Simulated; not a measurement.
# Y: stress in a strained cell

Y is deformed so: zz strain of +1 %. What stress and forces result, by LAPW, PAW and all-electron datasets made for the crystal?

Program: an electronic-structure code. Level of theory: DFT LDA, scalar-relativistic. These are calculated values, not measurements.

## (1) Starting point

Symmetry: Fm-3m, No. 225, cubic system. The conventional cell has a = 4.970 Å, b = 4.970 Å, c = 4.970 Å, α = 90.00°, β = 90.00°, γ = 90.00°. Around Y (site symmetry m-3m) lie 12 Y at 3.51 Å.

As a file:

```
Y
1.0
     0.00000    2.48500    2.48500
     2.48500    0.00000    2.48500
     2.48500    2.48500    0.00000
Y
1
Cartesian
  0.0000 0.0000 0.0000
```

## (2) After the deformation

Space group Fm-3m before, I4/mmm after.

## (3) LAPW, all electrons

input.yaml reads:

```yaml
crystal:
  lattice:
    - [0.0, 2.485, 2.50985]
    - [2.485, 0.0, 2.50985]
    - [2.485, 2.485, 0.0]
  atoms:
    - { symbol: "Y", position: [0.0, 0.0, 0.0] }
kpoints:
  mp_grid: { grid: [13, 13, 13] }
  band_path:
    path:
      - [0.0, 0.0, 0.0]
      - [0.0, 0.5, 0.5]
      - [0.25, 0.75, 0.5]
      - [0.0, 0.5, 0.0]
      - [0.0, 0.0, 0.0]
      - [0.5, 0.5, 0.0]
      - [0.3725370062, 0.6274629938, 0.0]
      - [-0.3725370062, 0.3725370062, 0.0]
      - [0.0, 0.0, 0.0]
    npoints: 5
scf:
  occupations: { method: fermi_dirac, width: 0.05 }
hamiltonian:
  xc: lda
  pseudopotentials: { kind: all_electron, lapw: { basis_error: 0.001 } }
output:
  forces: true
  stress: true
  eigenvalues: true
```

Launch:

```console
$ dft run input.yaml --threads 1 --pin off --max-ram 3072MiB --backend cpu --events-out ev --progress --plain --runs-dir out
```

Output (excerpt; [...] marks lines left out):

```text
LAPW: plane waves up to 5.988 Å⁻¹, error target 1.0e-3 eV per atom; small_component_spin mean_spin; Y in spheres of 1.757 Å, 21 of its electrons in bands, Dirac shells []
[...]
Pseudopotentials: kind: all_electron
Pseudopotential: Y, LAPW, valence charge 21, Koelling and Harmon's equation, gaussian nucleus
Functional definition: SPW92
[...]
Crystal: 1 atoms, lattice volume = 30.998 Å³
Basis set: ecut = 136.60695363868462 eV, 113 PW (Γ), exchange–correlation at level 2
Bands: 15, of which v1, the nominal top of the filled ones, is band 11 counted from 1 (10 counted from 0)
Symmetry: 16 space group operations
Space group: I4/mmm (ITA 139), of the structure as read, at distance tolerance 3.1e-5 Å
k-points: 196 of 2197
[...]
SCF iter   1: F=—  HF=-92016.339552 eV  |F-HF|=—  |Δ(HF+E_count)|=         —  Δρ=6.88e-3  dr2=1.58e-2  ethr=7.40e-5  ⟨swp⟩=3.2  Hψ=20468  notcnv=0
[...]
SCF iter   7: F=-92016.320662 eV  HF=-92016.320662 eV  |F-HF|=2.30e-9  |Δ(HF+E_count)|=   3.35e-7  Δρ=5.29e-6  dr2=5.40e-9  ethr=9.26e-9  ⟨swp⟩=2.0  Hψ=8598  notcnv=0
[...]
NSCF: frozen V_eff on 41 k-points
SCF converged after 7 iterations
Free energy (F): -92016.320662 eV
[...]
E sigma→0 (E₀):  -92016.314674 eV
Entropy (-TS):   -0.011976 eV (-11.976 meV/atom)
Fermi energy:    11.344726 eV
[...]
--- Forces (eV/Å), atoms counted from 1 ---
  atom   1  Y     -0.00000000     0.00000000     0.00000000
[...]
--- Stress (GPa, compression-positive) ---
       -2.017588       0.000000       0.000000
        0.000000      -2.017588       0.000000
        0.000000       0.000000      -2.340554
  P = ⅓ Tr σ = -2.1252 GPa (-21.252 kbar)
--- Band table (eV; the first three rows and the last of 196) ---
  k-point 0: bands = ["-134.2548", "-134.2546", "-134.2527", "-134.2525", "-134.2525", "-31.0731", "-10.7766", "-10.7752", "-10.7752", "6.5640", "13.0773", "13.1626", "13.1626", "15.1894", "15.3153"]
[...]
```

Run time: 13 s. Hardware: 1 thread of Arm Neoverse V2, shared host; peak memory 0.29 GiB.

In short: pressure -2.13 GPa; no gap.

## (4) PAW with frozen cores

input.yaml reads:

```yaml
crystal:
  lattice:
    - [0.0, 2.485, 2.50985]
    - [2.485, 0.0, 2.50985]
    - [2.485, 2.485, 0.0]
  atoms:
    - { symbol: "Y", position: [0.0, 0.0, 0.0] }
kpoints:
  mp_grid: { grid: [13, 13, 13] }
scf:
  occupations: { method: fermi_dirac, width: 0.05 }
hamiltonian:
  xc: lda
  pseudopotentials: { kind: paw }
output:
  forces: true
  stress: true
  eigenvalues: true
  efg: { contact_densities: true }
```

Launch:

```console
$ dft run input.yaml --threads 1 --pin off --max-ram 3072MiB --backend cpu --events-out ev --progress --plain --runs-dir out
```

Output (excerpt; [...] marks lines left out):

```text
Y: output.efg is read without spin–orbit coupling, which moves field gradients at and beside such atoms by some per cent and up to a factor of two; PAW files take it under magnetization.noncollinear and magnetization.spin_orbit
[...]
Pseudopotentials: kind: paw
Pseudopotential: Y, paw, valence charge 11, recommended cutoff 420 eV (normal)
[... 1 set-up line as earlier in the session ...]
[...]
Crystal: 1 atoms, lattice volume = 30.998 Å³
Basis set: ecut = 420 eV, 609 PW (Γ)
Bands: 10, of which v1, the nominal top of the filled ones, is band 6 counted from 1 (5 counted from 0)
[... 2 set-up lines as earlier in the session ...]
k-points: 196 of 2197
[...]
SCF iter   1: F=—  HF=-3745.544680 eV  |F-HF|=—  |Δ(HF+E_count)|=         —  Δρ=5.17e-3  dr2=4.18e-3  ethr=1.77e-3  ⟨swp⟩=5.4  Hψ=11521  notcnv=0
[...]
SCF converged after 6 iterations
Free energy (F): -3745.543768 eV
[...]
E sigma→0 (E₀):  -3745.537779 eV
Entropy (-TS):   -0.011977 eV (-11.977 meV/atom)
Fermi energy:    9.794324 eV
[...]
--- Forces (eV/Å), atoms counted from 1 ---
  atom   1  Y     -0.00000000     0.00000000     0.00000000
[...]
--- Stress (GPa, compression-positive) ---
       -2.016713       0.000000       0.000000
        0.000000      -2.016713       0.000000
        0.000000      -0.000000      -2.339566
  P = ⅓ Tr σ = -2.1243 GPa (-21.243 kbar)
--- PAW observables at the nuclei: V_zz in 10²¹ V/m², potentials from the cell's mean, atoms counted from 1 ---
  atom   1  Y  V_zz =    -0.098981   η = 0.0000   by run symmetry: allowed
            electrostatic potential = -5715.650916 V   contact ρ = 441947.898593 e/Å³
--- Band table (eV; the first three rows and the last of 196) ---
  k-point 0: bands = ["-32.6235", "-12.3297", "-12.3284", "-12.3284", "5.0140", "11.5270", "11.6123", "11.6123", "13.6387", "13.7645"]
[...]
```

Run time: 3.8 s. Hardware: 1 thread of Arm Neoverse V2, shared host; peak memory 0.36 GiB.

Read from it: pressure -2.12 GPa; no gap; Vzz Y -0.10 (η = 0.00) (10²¹ V/m²).

## (5) All-electron PAW on datasets made for the crystal

Changes to input.yaml since step 4:

```diff
@@ -13,3 +13,3 @@
   xc: lda
-  pseudopotentials: { kind: paw }
+  pseudopotentials: { kind: all_electron, datasets: crystal }
 output:
```

Launch:

```console
$ dft run input.yaml --threads 1 --pin off --max-ram 3072MiB --backend cpu --events-out ev --progress --plain --runs-dir out
```

Output:

```text
hamiltonian.pseudopotentials.datasets: crystal makes datasets for this crystal and solves the spheres of its atoms anew in each pass: cutoff 200.0 eV, the density's 800.0 eV; for an error of 0.50 meV an atom under PBE, 0.5 meV for the cell; an energy difference from a run of another recipe may be off by several times the error for the cell, under r2SCAN by more, where some 0.1 meV an atom stays at smaller errors; Y in spheres of 1.376 Å, 11 of its electrons in bands
band count auto-derived: 11 (N_el = 11.0; filled up to band 6; 10 by the electrons, moments and atoms)
Y: output.efg is read without spin–orbit coupling, which moves field gradients at and beside such atoms by some per cent and up to a factor of two; PAW files take it under magnetization.noncollinear and magnetization.spin_orbit
Engine: dft
[... 1 set-up line as earlier in the session ...]
Pseudopotential: Y, paw, valence charge 11, recommended cutoff 200 eV (normal), Koelling and Harmon's equation, gaussian nucleus
[... 1 set-up line as earlier in the session ...]
  exchange = slater_x
  correlation = pw_c
Crystal: 1 atoms, lattice volume = 30.998 Å³
Basis set: ecut = 200 eV, 181 PW (Γ)
Bands: 11, of which v1, the nominal top of the filled ones, is band 6 counted from 1 (5 counted from 0)
[... 2 set-up lines as earlier in the session ...]
k-points: 196 of 2197
Non-local potential: Y, projectors of the file, l = 0: 2, l = 1: 2, l = 2: 2
PAW form: soft (Blöchl's): semilocal exchange-correlation on the pseudo side does not see the compensation charge
PAW one-centre angular grid: Y, 590 points (default); XC on its mesh's 1893 points in the sphere
Initial density: superposition of atomic densities (neutral atoms: chi_scale 0, normalization atom)
Initial wavefunctions: pseudopotential atomic-orbital guess
Functional: x = slater, c = lda
iter 1 solved again at ethr=6.18e-4 eV; its pass at ethr=1.00e-1 eV (dr2=6.80e-2 eV) is discarded
SCF iter   1: F=—  HF=-92016.352726 eV  |F-HF|=—  |Δ(HF+E_count)|=         —  Δρ=1.19e-2  dr2=6.80e-2  ethr=6.18e-4  ⟨swp⟩=3.2  Hψ=11991  notcnv=0
preconditioner: auto → none  [metal: Δε(μ)=0.010 eV  Ē_g=5.669 eV  σ=0.050 eV  W_gap=0.05  n_scr=8 (ndim 8)  ℏωp=11.6 eV  f_vac=0.000  D(μ)=1.38/eV (n_scr^D=14)  sad-step TF]
SCF iter   2: F=—  HF=-92016.330151 eV  |F-HF|=—  |Δ(HF+E_count)|=   2.26e-2  Δρ=7.33e-3  dr2=2.76e-2  ethr=6.18e-4  ⟨swp⟩=2.0  Hψ=4308  notcnv=0
iter 3 solved again at ethr=1.13e-5 eV; its pass at ethr=2.51e-4 eV (dr2=1.24e-3 eV) is discarded
SCF iter   3: F=—  HF=-92016.320781 eV  |F-HF|=—  |Δ(HF+E_count)|=   9.37e-3  Δρ=2.34e-3  dr2=1.37e-3  ethr=1.13e-5  ⟨swp⟩=2.0  Hψ=10656  notcnv=0
SCF iter   4: F=—  HF=-92016.320772 eV  |F-HF|=—  |Δ(HF+E_count)|=   8.65e-6  Δρ=2.13e-4  dr2=1.27e-5  ethr=1.13e-5  ⟨swp⟩=2.8  Hψ=3592  notcnv=0
SCF iter   5: F=—  HF=-92016.320760 eV  |F-HF|=—  |Δ(HF+E_count)|=   1.21e-5  Δρ=1.01e-4  dr2=3.29e-6  ethr=1.15e-7  ⟨swp⟩=3.1  Hψ=4383  notcnv=0
SCF iter   6: F=-92016.320759 eV  HF=-92016.320759 eV  |F-HF|=2.76e-10  |Δ(HF+E_count)|=   8.04e-7  Δρ=5.75e-6  dr2=2.90e-9  ethr=2.99e-8  ⟨swp⟩=2.8  Hψ=3603  notcnv=0
SCF 1 converged in 6 iterations: F = -92016.320759 eV  dr2 = 2.90e-9
  Residual-converged pass: ⟨swp⟩=4.0  Hψ=5028  notcnv=0  max |occ|·‖R‖ = 3.7e-6 eV (tolerance 3.7e-6 eV)  dr2=3.03e-9  dr2_onsite=1.22e-8  max |Δocc| = 5.9e-9
SCF converged after 6 iterations
Free energy (F): -92016.320759 eV
Harris-Foulkes:  -92016.320759 eV  (|F-HF|=2.76e-10)
Internal energy: -92016.308783 eV  (E = F + TS)
E sigma→0 (E₀):  -92016.314771 eV
Entropy (-TS):   -0.011976 eV (-11.976 meV/atom)
Past the cutoff: the bands carry plane waves up to 1.75 times it, of which those up to 1.5 times it add -0.000665 eV an atom, each by itself; the spheres take 0.000619 eV an atom off the energy for waves past 1.75 times it
By the cutoff:   a pressure is off by up to 0.008 GPa (1.2 times the spheres' own share and the shells' term, over an atom's volume, and 0.004 GPa: a bound that held against runs at twice the plane waves)
Past the cutoffs: a stress includes 0.0020 GPa for waves and charges beyond them, in addition to the slope of what the spheres take
In the spheres:  the bands' charges fall short by 4.3e-7 e at most (sound up to 1e-3)
Fermi energy:    11.344711 eV
--- Per-component energies (eV) ---
  The terms above E_closure are by the made datasets' own strengths, without shells solved beside the bands.
--- Forces (eV/Å), atoms counted from 1 ---
  atom   1  Y      0.00000000     0.00000000     0.00000000
  max |Σ_I F_I| component: 9.24e-33 eV/Å
--- Stress (GPa, compression-positive) ---
       -2.017362       0.000000       0.000000
        0.000000      -2.017362      -0.000000
        0.000000       0.000000      -2.340340
  P = ⅓ Tr σ = -2.1250 GPa (-21.250 kbar)
--- PAW observables at the nuclei: V_zz in 10²¹ V/m², potentials from the cell's mean, atoms counted from 1 ---
  atom   1  Y  V_zz =    -0.099090   η = 0.0000   by run symmetry: allowed
            electrostatic potential = -5711.513481 V   contact ρ = 442008.441599 e/Å³
--- Band table (eV; the first three rows and the last of 196) ---
  k-point 0: bands = ["-31.0730", "-10.7765", "-10.7751", "-10.7751", "6.5640", "13.0773", "13.1626", "13.1626", "15.1894"]
  k-point 1: bands = ["-31.0684", "-10.8169", "-10.7815", "-10.7800", "6.7194", "12.9572", "13.1843", "13.2366", "15.1104"]
  k-point 2: bands = ["-31.0554", "-10.9296", "-10.7964", "-10.7935", "7.1605", "12.5630", "13.3339", "13.3993", "14.9899"]
  k-point 195: bands = ["-30.9657", "-11.3980", "-11.0278", "-11.0038", "9.5687", "10.4411", "13.4303", "16.5052", "17.1999"]
```

Wall time 7.4 s (1 thread of Arm Neoverse V2, shared host); peak memory 0.35 GiB.

This run gives: pressure -2.13 GPa; no gap; Vzz Y -0.10 (η = 0.00) (10²¹ V/m²).

## (6) Side by side

Stress (GPa, compression positive):

| method | xx | yy | zz | yz | xz | xy |
| --- | --- | --- | --- | --- | --- | --- |
| LAPW | -2.02 | -2.02 | -2.34 | 0.00 | 0.00 | 0.00 |
| PAW | -2.02 | -2.02 | -2.34 | 0.00 | 0.00 | 0.00 |
| crystal datasets | -2.02 | -2.02 | -2.34 | 0.00 | 0.00 | 0.00 |

| method | pressure (GPa) | Vzz Y (10²¹ V/m²) | SCF cycles, all passes |
| --- | --- | --- | --- |
| LAPW | -2.13 | – | 7 |
| PAW | -2.12 | -0.10 | 6 |
| crystal datasets | -2.13 | -0.10 | 6 |

## (7) Outcome

| quantity | value |
| --- | --- |
| pressure | LAPW -2.13, PAW -2.12, crystal datasets -2.13 GPa |
| largest shear or deviatoric stress (LAPW) | 0.22 GPa |

**Reading.** The largest part of the stress beyond the pressure is 0.22 GPa in size, in the zz component. No run of the undeformed cell stands beside it, so the pressure holds what the given cell had before the change. PAW: stress within 0.01 GPa of LAPW. Crystal datasets: stress within 0.01 GPa of LAPW.
